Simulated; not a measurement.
# InP: the cost of one run

Method: DFT PBEsol, scalar-relativistic, plane waves, PAW.

3 further runs of the same task are left out: 3 set aside as unsound or not needed.

## Step 1: The structure to begin with

It takes space group F-43m (No. 216, cubic). Conventional cell: a = 5.675 Å, b = 5.675 Å, c = 5.675 Å, α = 90.00°, β = 90.00°, γ = 90.00°. Al (site symmetry -43m) is surrounded by 4 As at 2.46 Å. Around As (site symmetry -43m) lie 4 Al at 2.46 Å.

Coordinates:

```cif
data_structure
_symmetry_space_group_name_H-M 'F-43m'
_symmetry_Int_Tables_number 216
_cell_length_a 5.6746
_cell_length_b 5.6746
_cell_length_c 5.6746
_cell_angle_alpha 90.000
_cell_angle_beta 90.000
_cell_angle_gamma 90.000
_cell_volume 182.73
loop_
_atom_site_label
_atom_site_type_symbol
_atom_site_symmetry_multiplicity
_atom_site_Wyckoff_symbol
_atom_site_fract_x
_atom_site_fract_y
_atom_site_fract_z
_atom_site_occupancy
Al1 Al 4 a 0.00000 0.00000 0.00000 1
As1 As 4 c 0.25000 0.25000 0.25000 1
```

It is the result of an earlier relaxation at this level (volume 22.84 Å³/atom; gap on the mesh: 1.34 eV).

## Step 2: The film's bulk: InP

Relaxed beforehand at this level: -3132.9335 eV/atom, gap on the mesh 0.57 eV.

```cif
data_structure
_symmetry_space_group_name_H-M 'F-43m'
_symmetry_Int_Tables_number 216
_cell_length_a 5.8782
_cell_length_b 5.8782
_cell_length_c 5.8782
_cell_angle_alpha 90.000
_cell_angle_beta 90.000
_cell_angle_gamma 90.000
_cell_volume 203.11
loop_
_atom_site_label
_atom_site_type_symbol
_atom_site_symmetry_multiplicity
_atom_site_Wyckoff_symbol
_atom_site_fract_x
_atom_site_fract_y
_atom_site_fract_z
_atom_site_occupancy
In1 In 4 a 0.00000 0.00000 0.00000 1
P1 P 4 c 0.25000 0.25000 0.25000 1
```


## Step 3: The film's bulk on the base's lattice

The (111) plane of InP is fitted to the (111) plane of AlAs, a strain of -3.5 % along x and -3.5 % along y; the third vector and the atoms relax.

File input.yaml:

```yaml
crystal:
  lattice:
    - [4.0125456552, 0.0, 0.0]
    - [-2.0062728276, 3.4749664713, 0.0]
    - [2.0062728276, -1.1583221571, 3.5403978275]
  atoms:
    - { symbol: In, position: [0.0, 0.0, 0.0] }
    - { symbol: P, position: [0.75, 0.25, 0.75] }
basis:
  ecutwfc: 420
kpoints:
  mp_grid: { grid: [9, 9, 10] }
hamiltonian:
  xc: pbesol
scf:
  occupations: { method: gaussian, width: 0.02 }
output:
  forces: true
  stress: true
  eigenvalues: true
relax:
  adjacent_minimum: "off"
  f_tol: 0.01
  max_steps: 50
  cell: { fix: [a, b, gamma], stress_tol: 0.1 }
```

Q: Estimate wall time and peak memory on 1 thread of an x86-64 CPU, shared host.

About 64 s, with a peak of 0.54 GiB.
